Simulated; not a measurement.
**(LiOMe)2 ring (C₂H₆Li₂O₂): one molecule under many settings**

Aim: run (LiOMe)2 ring (C₂H₆Li₂O₂) under a spread of inputs, and see what each costs and gives.

Computed with an electronic-structure code, Gaussian basis. Level: the settings change from run to run.

## (1) The relaxed structure

The structure was relaxed beforehand with r2SCAN-D4/def2-SVP.

12 atoms, charge 0, spin multiplicity 1.

Atoms are counted from 1 here; the program's logs count them from 0.

Bond lengths: Li1–O2 1.775 Å, Li1–O5 1.778 Å, O2–C3 1.379 Å, O2–Li4 1.778 Å, C3–H7 1.116 Å, C3–H8 1.115 Å, C3–H9 1.115 Å, Li4–O5 1.775 Å, O5–C6 1.379 Å, C6–H10 1.116 Å, C6–H11 1.115 Å, C6–H12 1.115 Å. Angles: O2–Li1–O5 101.1°, Li1–O2–C3 140.5°, Li1–O2–Li4 78.9°, C3–O2–Li4 140.6°, O2–C3–H7 113.2°, O2–C3–H8 113.2°, O2–C3–H9 113.2°, H7–C3–H8 105.4°, H7–C3–H9 105.6°, H8–C3–H9 105.3°, O2–Li4–O5 101.1°, Li1–O5–Li4 78.9°, Li1–O5–C6 140.6°, Li4–O5–C6 140.5°, O5–C6–H10 113.2°, O5–C6–H11 113.2°, O5–C6–H12 113.2°, H10–C6–H11 105.6° and more.

## (2) wB97/def2-SVP

Input file in.yaml:

```yaml
crystal:
  periodic: [false, false, false]
  atoms:
    - {symbol: Li, position_ang: [0.866744, -0.436199, -0.576864]}
    - {symbol: O, position_ang: [-0.200852, -1.211688, 0.609904]}
    - {symbol: C, position_ang: [-0.402415, -2.430571, 1.222076]}
    - {symbol: Li, position_ang: [-0.866427, 0.436523, 0.577631]}
    - {symbol: O, position_ang: [0.201085, 1.211974, -0.609252]}
    - {symbol: C, position_ang: [0.402352, 2.430501, -1.222231]}
    - {symbol: H, position_ang: [-0.134707, -2.428890, 2.305253]}
    - {symbol: H, position_ang: [0.197571, -3.253915, 0.769203]}
    - {symbol: H, position_ang: [-1.461695, -2.776985, 1.175071]}
    - {symbol: H, position_ang: [0.133736, 2.428285, -2.305188]}
    - {symbol: H, position_ang: [1.461732, 2.776761, -1.176296]}
    - {symbol: H, position_ang: [-0.197113, 3.254193, -0.769308]}
basis:
  gaussian: {orbitals: def2-SVP}
hamiltonian: {xc: {name: wB97}}
output: {forces: true}
```

Launch:

```bash
dft run in.yaml --threads 4 --pin off --events-out ev --progress --plain --max-ram 3916MiB
```

The program printed, cut to the lines that bear on the results:

```text
Functional definition: wB97
  name "wB97"
  cite "Chai & Head-Gordon, J. Chem. Phys. 128, 084106 (2008) doi:10.1063/1.2834918"
  cite "Becke, J. Chem. Phys. 107, 8554 (1997) doi:10.1063/1.475007"
[...]
  # The coefficients of nought are those of the uniform gas.
[...]
      + integral(e_c_pw_opposite_spin*poly(b97_u_opposite, 1, cos1, cos2, cos3, cos4))
1222 factors; their error is unknown
420 factors; integrals over basis functions are off by at most 2.3e-5 eV
[...]
mean field -6672.31336043 eV, -245.2029933393 hartree, gradient 7.5e-6 eV, S^2 0.000000; 0 other end points of the search recorded, 0 dependent functions left out
[...]
reference -6672.31332633 eV, -245.2029920861 hartree; 20, 20 occupied and 84, 84 virtual orbitals, 1222 factors
Total energy: -6672.31332633 eV, -245.2029920861 hartree
Atom 0 at     0.866744    -0.436199    -0.576864 Å, force     0.034595    -0.013960    -0.024565 eV/Å
Atom 1 at    -0.200852    -1.211688     0.609904 Å, force    -0.007615    -0.032332     0.014721 eV/Å
Atom 2 at    -0.402415    -2.430571     1.222076 Å, force    -0.023219    -0.114777     0.071329 eV/Å
Atom 3 at    -0.866427     0.436523     0.577631 Å, force    -0.034533     0.013936     0.024456 eV/Å
Atom 4 at     0.201085     1.211974    -0.609252 Å, force     0.007628     0.032330    -0.014789 eV/Å
Atom 5 at     0.402352     2.430501    -1.222231 Å, force     0.023137     0.114798    -0.071444 eV/Å
Atom 6 at    -0.134707    -2.428890     2.305253 Å, force    -0.003189     0.016754    -0.039818 eV/Å
Atom 7 at     0.197571    -3.253915     0.769203 Å, force    -0.010185     0.038962    -0.000805 eV/Å
Atom 8 at    -1.461695    -2.776985     1.175071 Å, force     0.031125     0.028101    -0.011020 eV/Å
Atom 9 at     0.133736     2.428285    -2.305188 Å, force     0.003310    -0.016691     0.039908 eV/Å
Atom 10 at     1.461732     2.776761    -1.176296 Å, force    -0.031216    -0.028154     0.011087 eV/Å
Atom 11 at    -0.197113     3.254193    -0.769308 Å, force     0.010162    -0.038967     0.000939 eV/Å
Dipole moment:     0.000024    -0.000016    -0.000011 e Å
```

It took 3.2 s on 4 threads of Arm Neoverse V1, shared host.

Largest force 0.137 eV/Å, dipole 0.00 D.

## (3) r2SCAN50/6-31G

Options: atoms shaken by 0.15 Å, finite nuclei.

Input file in.yaml:

```yaml
crystal:
  periodic: [false, false, false]
  atoms:
    - {symbol: Li, position_ang: [0.921379, -0.415705, -0.529039]}
    - {symbol: O, position_ang: [0.115851, -1.189489, 0.577993]}
    - {symbol: C, position_ang: [-0.405204, -2.805018, 1.160452]}
    - {symbol: Li, position_ang: [-0.939094, 0.397411, 0.569488]}
    - {symbol: O, position_ang: [0.302900, 1.017277, -0.690741]}
    - {symbol: C, position_ang: [0.191839, 2.188305, -1.105981]}
    - {symbol: H, position_ang: [-0.009198, -2.354978, 2.226304]}
    - {symbol: H, position_ang: [0.361219, -3.184352, 0.905004]}
    - {symbol: H, position_ang: [-1.421945, -2.614386, 1.235526]}
    - {symbol: H, position_ang: [0.007006, 2.381682, -2.109895]}
    - {symbol: H, position_ang: [1.425392, 2.686060, -1.063434]}
    - {symbol: H, position_ang: [-0.091927, 3.305777, -0.568196]}
basis:
  gaussian: {orbitals: 6-31G, nuclear_model: gaussian}
hamiltonian: {xc: {name: r2SCAN50}}
scf: {omitted_lower_state_checks: [starts]}
```

Same command.

The program printed, cut to the lines that bear on the results:

```text
Functional definition: r2SCAN50
  name "r2SCAN50"
  cite "Bursch, Neugebauer, Ehlert & Grimme, J. Chem. Phys. 156, 134105 (2022) doi:10.1063/5.0086040"
  cite "Furness, Kaplan, Ning, Perdew & Sun, J. Phys. Chem. Lett. 11, 8208 (2020) doi:10.1021/acs.jpclett.0c02405"
  cite "Furness, Kaplan, Ning, Perdew & Sun, J. Phys. Chem. Lett. 11, 9248 (2020) doi:10.1021/acs.jpclett.0c03077"
  parent r2scan
[...]
848 factors; integrals over basis functions are off by at most 2.2e-4 eV
[...]
mean field -6664.79661899 eV, -244.9267581864 hartree, gradient 2.3e-5 eV, S^2 0.000000; 0 other end points of the search recorded, 0 dependent functions left out
reference -6664.79663848 eV, -244.9267589026 hartree; 20, 20 occupied and 46, 46 virtual orbitals, 848 factors
Total energy: -6664.79663848 eV, -244.9267589026 hartree
Checks for a lower state left out: starts
```

It took 1.6 s on 4 threads of Arm Neoverse V1, shared host.

## (4) PBE/def2-mTZVPP

Options: atoms shaken by 0.15 Å, D3(BJ) dispersion.

Input file in.yaml:

```yaml
crystal:
  periodic: [false, false, false]
  atoms:
    - {symbol: Li, position_ang: [1.013216, -0.422987, -0.663723]}
    - {symbol: O, position_ang: [-0.185679, -1.255498, 0.504825]}
    - {symbol: C, position_ang: [-0.390289, -2.663528, 1.080531]}
    - {symbol: Li, position_ang: [-0.942154, 0.340785, 0.534027]}
    - {symbol: O, position_ang: [0.225619, 0.997295, -0.574887]}
    - {symbol: C, position_ang: [0.508135, 2.564445, -1.185260]}
    - {symbol: H, position_ang: [-0.111902, -2.390185, 2.436241]}
    - {symbol: H, position_ang: [0.148047, -3.099524, 0.729238]}
    - {symbol: H, position_ang: [-1.489205, -2.834161, 0.933435]}
    - {symbol: H, position_ang: [-0.136440, 2.583284, -2.351188]}
    - {symbol: H, position_ang: [1.716682, 3.156147, -1.157577]}
    - {symbol: H, position_ang: [-0.304727, 3.265966, -0.654224]}
basis:
  gaussian: {orbitals: def2-mTZVPP}
hamiltonian: {xc: {name: PBE}, dispersion: d3bj}
scf: {omitted_lower_state_checks: [starts]}
output: {forces: true}
```

Same command.

The program printed, cut to the lines that bear on the results:

```text
Functional definition: PBE
  name "PBE"
  cite "Perdew, Burke & Ernzerhof, Phys. Rev. Lett. 77, 3865 (1996) doi:10.1103/PhysRevLett.77.3865"
  parent pbe
[...]
1284 factors; their error is unknown
[...]
mean field -6664.91311716 eV, -244.9310394152 hartree, gradient 3.7e-5 eV, S^2 0.000000; 0 other end points of the search recorded, 0 dependent functions left out
[...]
reference -6664.91317866 eV, -244.9310416752 hartree; 20, 20 occupied and 118, 118 virtual orbitals, 1284 factors
Total energy: -6665.12375549 eV, -244.9387802309 hartree
Atom 0 at     1.013216    -0.422987    -0.663723 Å, force     0.242654    -1.448953     0.339446 eV/Å
Atom 1 at    -0.185679    -1.255498     0.504825 Å, force    -0.079737    -2.417786     0.448313 eV/Å
Atom 2 at    -0.390289    -2.663528     1.080531 Å, force   -19.607097    21.472485    15.239348 eV/Å
Atom 3 at    -0.942154     0.340785     0.534027 Å, force    -0.007410    -0.254337     0.131610 eV/Å
Atom 4 at     0.225619     0.997295    -0.574887 Å, force     0.986311     6.207888    -1.966557 eV/Å
Atom 5 at     0.508135     2.564445    -1.185260 Å, force    -2.555865    -0.437908    -0.813671 eV/Å
Atom 6 at    -0.111902    -2.390185     2.436241 Å, force    -0.855574    -1.624885    -3.579660 eV/Å
Atom 7 at     0.148047    -3.099524     0.729238 Å, force    19.706383   -17.050956   -12.551404 eV/Å
Atom 8 at    -1.489205    -2.834161     0.933435 Å, force     0.989368    -0.677632     0.405808 eV/Å
Atom 9 at    -0.136440     2.583284    -2.351188 Å, force     2.656385    -0.245152     2.843873 eV/Å
Atom 10 at     1.716682     3.156147    -1.157577 Å, force    -3.548282    -2.250715    -0.122141 eV/Å
Atom 11 at    -0.304727     3.265966    -0.654224 Å, force     2.072863    -1.272050    -0.374966 eV/Å
Dipole moment:    -0.013239     0.166535    -0.093220 e Å
Checks for a lower state left out: starts
```

Wall time 1.4 s (4 threads of Arm Neoverse V1, shared host).

Largest force 32.829 eV/Å, dipole 0.92 D.

## (5) CCSD/def2-mTZVPP


Input file in.yaml:

```yaml
crystal:
  periodic: [false, false, false]
  atoms:
    - {symbol: Li, position_ang: [1.048813, -0.293814, -0.598694]}
    - {symbol: O, position_ang: [-0.133450, -1.134163, 0.503934]}
    - {symbol: C, position_ang: [-0.468308, -2.299078, 1.488934]}
    - {symbol: Li, position_ang: [-0.876785, 0.469657, 0.621290]}
    - {symbol: O, position_ang: [0.198642, 1.252683, -0.520173]}
    - {symbol: C, position_ang: [0.501181, 2.354805, -1.328792]}
    - {symbol: H, position_ang: [-0.147333, -2.419014, 2.379504]}
    - {symbol: H, position_ang: [0.384010, -3.166445, 0.562577]}
    - {symbol: H, position_ang: [-1.453840, -2.718486, 1.145150]}
    - {symbol: H, position_ang: [0.236741, 2.571115, -2.169008]}
    - {symbol: H, position_ang: [1.344244, 2.812011, -0.892137]}
    - {symbol: H, position_ang: [-0.093139, 3.308975, -0.681085]}
basis:
  gaussian: {orbitals: def2-mTZVPP}
hamiltonian: {xc: {name: HF}}
correlation: {method: ccsd, diis_vectors: 2}
scf: {omitted_lower_state_checks: [starts]}
```

Same command.

The program printed, cut to the lines that bear on the results:

```text
Functional definition: HF
  name "HF"
  cite "Fock, Z. Phys. 61, 126 (1930) doi:10.1007/BF01340294"
  parent pbe
[...]
1365 factors; integrals over basis functions are off by at most 1.2e-3 eV
[...]
mean field -6635.18830919 eV, -243.8386728705 hartree, gradient 3.1e-6 eV, S^2 0.000000; 0 other end points of the search recorded, 0 dependent functions left out
4 core orbitals not correlated: weight in the atoms' cores, before any rotation towards them, 1.000 or more for the frozen orbitals, at most 0.000 for the correlated occupied ones
reference -6635.18830919 eV, -243.8386728705 hartree; 16, 16 occupied and 118, 118 virtual orbitals, 1365 factors
second order -21.91923615 eV of doubles, -0.00000000 eV of singles
cycle   1  -22.10944741 eV  change   -1.9e-1 eV  update   1.3e-1
[...]
cycle  12  -22.96852349 eV  change    1.7e-5 eV  update   2.6e-5
Total energy: -6658.15683267 eV, -244.6827505400 hartree
Checks for a lower state left out: starts
```

Run time: 10 s. Hardware: 4 threads of Arm Neoverse V1, shared host; peak memory 1 GiB.

T1 0.016.

## (6) The runs in one table

```tsv
level	charge	multiplicity	geometry	functions	energy (eV)	time
wB97/def2-SVP	0	1	relaxed	104	-6672.313	3.2 s
r2SCAN50/6-31G	0	1	shaken	66	-6664.797	1.6 s
PBE/def2-mTZVPP	0	1	shaken	138	-6665.124	1.4 s
CCSD/def2-mTZVPP	0	1	shaken	138	-6658.157	10 s
```

## (7) Outcome

```
quantity                   value
    runs                       4
quickest  PBE/def2-mTZVPP, 1.4 s
 slowest  CCSD/def2-mTZVPP, 10 s
```

What this shows: The runs differ in state or geometry as well as level, so their energies can't be set against each other. Run time spans a factor of 7, from PBE/def2-mTZVPP to CCSD/def2-mTZVPP. The jobs differ in tasks and options as well as level. At the r2SCAN-D4/def2-SVP geometry and in the same state, the sound runs without point charges leave forces up to 0.14 eV/Å (wB97/def2-SVP), against 32.8 eV/Å where the atoms were moved.
